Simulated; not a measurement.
**Ga2HCl (triplet): one geometry, many settings**

Aim: run Ga2HCl (triplet) at one geometry under a spread of methods and options, and see what each costs and gives.

The runs use an electronic-structure code, Gaussian basis; the settings change from run to run.

26 further runs of the same task are left out: 8 that didn't finish, 18 set aside as unsound or not needed.

**1. What is computed**

The geometry is a PBE0/def2-TZVP stationary point (not a proven minimum). No spin-orbit coupling is included. The filled d shell of Ga may be among the frozen orbitals whatever the setting's name suggests; the logs give the count.

4 atoms, charge 0, spin multiplicity 3.

Atoms are counted from 1 here; the program's logs count them from 0.

Bond lengths: Cl1–Ga2 2.162 Å, Ga2–Ga3 2.481 Å, Ga2–H4 1.564 Å. Angles: Cl1–Ga2–Ga3 111.4°, Cl1–Ga2–H4 121.9°, Ga3–Ga2–H4 126.7°.

As a file:

```csv
atom,x (Å),y (Å),z (Å)
Cl1,0.00000,-0.84052,2.11804
Ga2,0.00000,0.69149,0.59288
Ga3,0.00000,-0.29611,-1.68363
H4,0.00000,2.21415,0.95180
```

**2. BCCD(T) on UHF/6-31G**

in.yaml

```yaml
crystal:
  periodic: [false, false, false]
  atoms:
    - {symbol: Cl, position_ang: [0.000000, -0.840515, 2.118041]}
    - {symbol: Ga, position_ang: [0.000000, 0.691492, 0.592878]}
    - {symbol: Ga, position_ang: [0.000000, -0.296113, -1.683627]}
    - {symbol: H, position_ang: [0.000000, 2.214155, 0.951803]}
basis:
  gaussian: {orbitals: 6-31G}
magnetization: {spin_polarized: true, initial_magnetization: 2}
correlation: {method: bccd_t, electrons: outside_noble_gas, diis_vectors: 12}
output: {forces: true}
```

Launch:

```console
$ dft run in.yaml --threads 1 --pin off --events-out ev --progress --plain --max-ram 2393MiB
```

The program printed, shortened:

```text
Functional definition: HF
  name "HF"
  cite "Fock, Z. Phys. 61, 126 (1930) doi:10.1007/BF01340294"
  parent pbe
[...]
675 factors; integrals over basis functions are off by at most 6.3e-4 eV
[...]
mean field -117169.76103042 eV, -4305.9092973513 hartree, gradient 2.6e-6 eV, S^2 2.013231; 8 other end points of the search recorded, 0 dependent functions left out
determinant -117169.76103042 eV, -4305.9092973513 hartree, with singles and doubles -117172.90463903 eV, -4306.0248228369 hartree
determinant -117169.28211244 eV, -4305.8916974402 hartree, with singles and doubles -117172.29395764 eV, -4306.0023807098 hartree
determinant -117167.49812248 eV, -4305.8261370184 hartree, with singles and doubles -117170.68415651 eV, -4305.9432216094 hartree
determinant -117166.75953659 eV, -4305.7989944878 hartree, with singles and doubles -117170.25059113 eV, -4305.9272883758 hartree
33 core orbitals not correlated: weight in the atoms' cores, before any rotation towards them, 0.968 or more for the frozen orbitals, at most 0.033 for the correlated occupied ones
reference -117169.76103042 eV, -4305.9092973513 hartree; 8, 6 occupied and 32, 34 virtual orbitals, 675 factors
second order -2.47468716 eV of doubles, -0.00000000 eV of singles
cycle   1  -3.14104134 eV  change   -9.9e-2 eV  update   2.0e-2
[...]
cycle  15  -3.14596760 eV  change   -4.7e-8 eV  update   2.0e-7
perturbative correction -0.09105747 eV, -0.0033463004 hartree
[...]
Total energy: -117172.99805549 eV, -4306.0282558286 hartree
Atom 0 at     0.000000    -0.840515     2.118041 Å, force     0.000000    -1.122394     1.225772 eV/Å
Atom 1 at     0.000000     0.691492     0.592878 Å, force    -0.000000     0.841382    -0.948860 eV/Å
Atom 2 at     0.000000    -0.296113    -1.683627 Å, force     0.000000    -0.112299    -0.392197 eV/Å
Atom 3 at     0.000000     2.214155     0.951803 Å, force     0.000000     0.393311     0.115285 eV/Å
Dipole moment:    -0.000000     0.260840    -0.684752 e Å
```

It took 18 s on 1 thread of Arm Neoverse V2, shared host.

From the report: ⟨S²⟩ of the determinant 2.013 (pure triplet: 2.00); correlation -3.2370 eV; largest double amplitude 0.08.

**3. NEVPT2(6,7)/STO-3G**

in.yaml

```yaml
crystal:
  periodic: [false, false, false]
  atoms:
    - {symbol: Cl, position_ang: [0.000000, -0.840515, 2.118041]}
    - {symbol: Ga, position_ang: [0.000000, 0.691492, 0.592878]}
    - {symbol: Ga, position_ang: [0.000000, -0.296113, -1.683627]}
    - {symbol: H, position_ang: [0.000000, 2.214155, 0.951803]}
basis:
  gaussian: {orbitals: STO-3G}
magnetization: {spin_polarized: false, initial_magnetization: 2}
correlation: {method: sc_nevpt2, electrons: outside_noble_gas, active_space: {window: {electrons: 6, orbitals: 7}, states: [{multiplicity: 3, weights: [0.5, 0.5, 1]}, {multiplicity: 5, weights: [1]}], root: 2}}
scf: {lower_state_search: off}
```

The command is unchanged.

The program printed, shortened:

```text
Functional definition: HF
  name "HF"
  cite "Fock, Z. Phys. 61, 126 (1930) doi:10.1007/BF01340294"
  parent pbe
[...]
636 factors; integrals over basis functions are off by at most 4.6e-8 eV
[...]
mean field -115841.34782371 eV, -4257.0910124355 hartree, gradient 2.2e-6 eV, S^2 2.000000; 0 other end points of the search recorded, 0 dependent functions left out
reference -115841.34782371 eV, -4257.0910124355 hartree; 41, 39 occupied and 5, 7 virtual orbitals, 636 factors
state -115844.53474530 eV, -4257.2081296440 hartree
state -115844.28870043 eV, -4257.1990876615 hartree
state -115844.15066102 eV, -4257.1940148070 hartree
state -115844.53474530 eV, -4257.2081296440 hartree; corrected -115845.52982343 eV, -4257.2446980908 hartree
state -115844.28870043 eV, -4257.1990876615 hartree; corrected -115845.23143109 eV, -4257.2337323743 hartree
state -115844.15066102 eV, -4257.1940148070 hartree; corrected -115845.08869632 eV, -4257.2284869686 hartree
state -115844.35231058 eV, -4257.2014252914 hartree
state -115844.35231058 eV, -4257.2014252914 hartree; corrected -115845.28594457 eV, -4257.2357357081 hartree
Total energy: -115845.08869632 eV, -4257.2284869686 hartree
Checks for a lower state left out: stability, starts, cluster_reference, orbital_swaps, neighbouring_geometries, increment
```

Run time: 12 s. Hardware: 1 thread of Arm Neoverse V2, shared host.


**4. CISD/cc-pVDZ**

in.yaml

```yaml
crystal:
  periodic: [false, false, false]
  atoms:
    - {symbol: Cl, position_ang: [0.000000, -0.840515, 2.118041]}
    - {symbol: Ga, position_ang: [0.000000, 0.691492, 0.592878]}
    - {symbol: Ga, position_ang: [0.000000, -0.296113, -1.683627]}
    - {symbol: H, position_ang: [0.000000, 2.214155, 0.951803]}
basis:
  gaussian: {orbitals: cc-pVDZ}
magnetization: {spin_polarized: false, initial_magnetization: 2}
correlation: {active_space: {ras: {orbitals: [6, 2, 36], electrons: 14, max_holes: 2, max_particles: 2}, fixed_orbitals: true}}
accuracy: high
output: {forces: true}
```

Launched as before.

The program printed, shortened:

```text
Functional definition: HF
  name "HF"
  cite "Fock, Z. Phys. 61, 126 (1930) doi:10.1007/BF01340294"
  parent pbe
[...]
1646 factors; integrals over basis functions are off by at most 4.5e-9 eV
[...]
mean field -117186.92593476 eV, -4306.5400959511 hartree, gradient 2.9e-8 eV, S^2 2.000000; 6 other end points of the search recorded, 0 dependent functions left out
reference -117186.92593476 eV, -4306.5400959511 hartree; 41, 39 occupied and 36, 38 virtual orbitals, 1646 factors
state -117193.26630439 eV, -4306.7731002374 hartree
[...]
Total energy: -117193.26630439 eV, -4306.7731002374 hartree
Atom 0 at     0.000000    -0.840515     2.118041 Å, force    -0.000000    -0.339412     0.414378 eV/Å
Atom 1 at     0.000000     0.691492     0.592878 Å, force    -0.000000     0.346127    -0.193563 eV/Å
Atom 2 at     0.000000    -0.296113    -1.683627 Å, force     0.000000    -0.084831    -0.268718 eV/Å
Atom 3 at     0.000000     2.214155     0.951803 Å, force     0.000000     0.078116     0.047903 eV/Å
Dipole moment:     0.000000     0.183166    -0.482571 e Å
```

Run time: 27 s. Hardware: 1 thread of Arm Neoverse V2, shared host; peak memory 0.4 GiB.

From the report: 204,058 determinants.

**5. CCSDT/STO-3G**

in.yaml

```yaml
crystal:
  periodic: [false, false, false]
  atoms:
    - {symbol: Cl, position_ang: [0.000000, -0.840515, 2.118041]}
    - {symbol: Ga, position_ang: [0.000000, 0.691492, 0.592878]}
    - {symbol: Ga, position_ang: [0.000000, -0.296113, -1.683627]}
    - {symbol: H, position_ang: [0.000000, 2.214155, 0.951803]}
basis:
  gaussian: {orbitals: STO-3G}
magnetization: {spin_polarized: false, initial_magnetization: 2}
hamiltonian: {xc: {name: B3LYP}}
correlation: {method: ccsdt, electrons: outside_noble_gas}
scf: {lower_state_search: full}
```

The command is unchanged.

The program printed, shortened:

```text
Functional definition: B3LYP
  name "B3LYP"
  cite "Stephens, Devlin, Chabalowski & Frisch, J. Phys. Chem. 98, 11623 (1994) doi:10.1021/j100096a001"
  cite "Becke, Phys. Rev. A 38, 3098 (1988) doi:10.1103/PhysRevA.38.3098"
  cite "Lee, Yang & Parr, Phys. Rev. B 37, 785 (1988) doi:10.1103/PhysRevB.37.785"
  cite "Vosko, Wilk & Nusair, Can. J. Phys. 58, 1200 (1980) doi:10.1139/p80-159"
[...]
636 factors; integrals over basis functions are off by at most 4.6e-8 eV
[...]
mean field -115927.62454497 eV, -4260.2616234613 hartree, gradient 9.8e-8 eV, S^2 2.000000; 18 other end points of the search recorded, 0 dependent functions left out
[...]
unrestricted determinant -115843.95054701 eV, -4257.1866607527 hartree, S^2 2.7754
33 core orbitals not correlated, not the lowest: weight in the atoms' cores, before any rotation towards them, 0.148 or more for the frozen orbitals, at most 0.022 for the correlated occupied ones
reference -115838.88804580 eV, -4257.0006172646 hartree; 8, 6 occupied and 5, 7 virtual orbitals, 636 factors
second order -1.07343360 eV of doubles, -0.18263518 eV of singles
cycle   1  -1.46928615 eV  change   -2.2e-1 eV  update   6.9e-2
[...]
cycle  21  -1.70601982 eV  change   -6.5e-7 eV  update   1.7e-6
WARN: the method's energy lies above the unrestricted determinant's, so it is not that of the lowest state
Total energy: -115840.59406562 eV, -4257.0633123367 hartree
```

Wall time 1.9 min (1 thread of Arm Neoverse V2, shared host).

From the report: correlation -1.7060 eV; T1 0.021; largest double amplitude 0.07. The orbitals are Kohn-Sham ones, so correlation energy and T1 don't compare with those on Hartree-Fock orbitals. The report marks this result as in doubt.

**6. All runs side by side**

Where basis and cores are those of an earlier UCCSDT(Q)/cc-pVDZ run (-117194.2294 eV), and the state is the same kind, the miss against it is given. † marks a result that the program doubts.

```csv
level,correlated,functions,energy (eV),from UCCSDT(Q) (meV),time
BCCD(T) on UHF/6-31G,outside noble gas,73,-117172.9981,,18 s
"NEVPT2(6,7)/STO-3G (excited root 2 of an average)",outside noble gas,46,-115845.0887,,12 s
CISD/cc-pVDZ,outside noble gas,77,-117193.2663,963.1,27 s
CCSDT/STO-3G (on B3LYP orbitals) †,outside noble gas,46,-115840.5941,,1.9 min
```

**7. Outcome**

| quantity | value |
| --- | --- |
| runs | 4 |
| quickest | NEVPT2(6,7)/STO-3G (excited root 2 of an average), 12 s |
| slowest | CCSDT/STO-3G (on B3LYP orbitals) †, 1.9 min |

In words: Total energies in different bases, with other cores or another treatment of relativity can't be set against each other. CCSDT/STO-3G (on B3LYP orbitals) † took 10 times as long as NEVPT2(6,7)/STO-3G (excited root 2 of an average); the jobs differ in more than the method.
